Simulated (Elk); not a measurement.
**Sc in Elk: convergence with swidth ev**

Crystal: Sc.

```
CELL_PARAMETERS angstrom
0.00000 2.26000 2.26000
2.26000 0.00000 2.26000
2.26000 2.26000 0.00000
ATOMIC_POSITIONS crystal
Sc 0.00000 0.00000 0.00000
```

This isn't the form of Sc at room conditions, which is hcp.

| Property | Result |
| --- | --- |
| Program | Elk 11.2.3 (patched build) |
| Task | convergence study |
| Functional | PBE |
| Potentials or basis | APW+lo |
| rgkmax | 8 |
| k mesh | 10 × 10 × 10 |
| Occupations | fermi-dirac, width 0.3 eV |
| Spin | no spin polarisation |

These are the settings of the first run; the series varies swidth ev, with any setting tied to it.

Hardware: 4 threads of Arm Neoverse V2, on a shared host.

```csv
swidth ev,"energy less the tightest run, at zero smearing (meV/atom)",SCF cycles,CPU time (s),peak memory (GiB)
0.3 eV,-16.27,15,8.4,0.08
0.2 eV,-6.16,15,8.2,0.08
0.15 eV,-3.15,15,7.8,0.08
0.1 eV,-1.29,15,7.3,0.08
0.05 eV,-0.05,15,6.8,0.07
0.025 eV,0.10,15,6.7,0.07
0.01 eV,0.00,15,6.5,0.07
```

Against the tightest run, the energy stays within 1 meV/atom from 0.05 eV on. Narrower smearing needs a denser k mesh, so at a fixed mesh the narrowest width isn't the most accurate. The tightest run that finished is the yardstick and may itself not be fully converged.
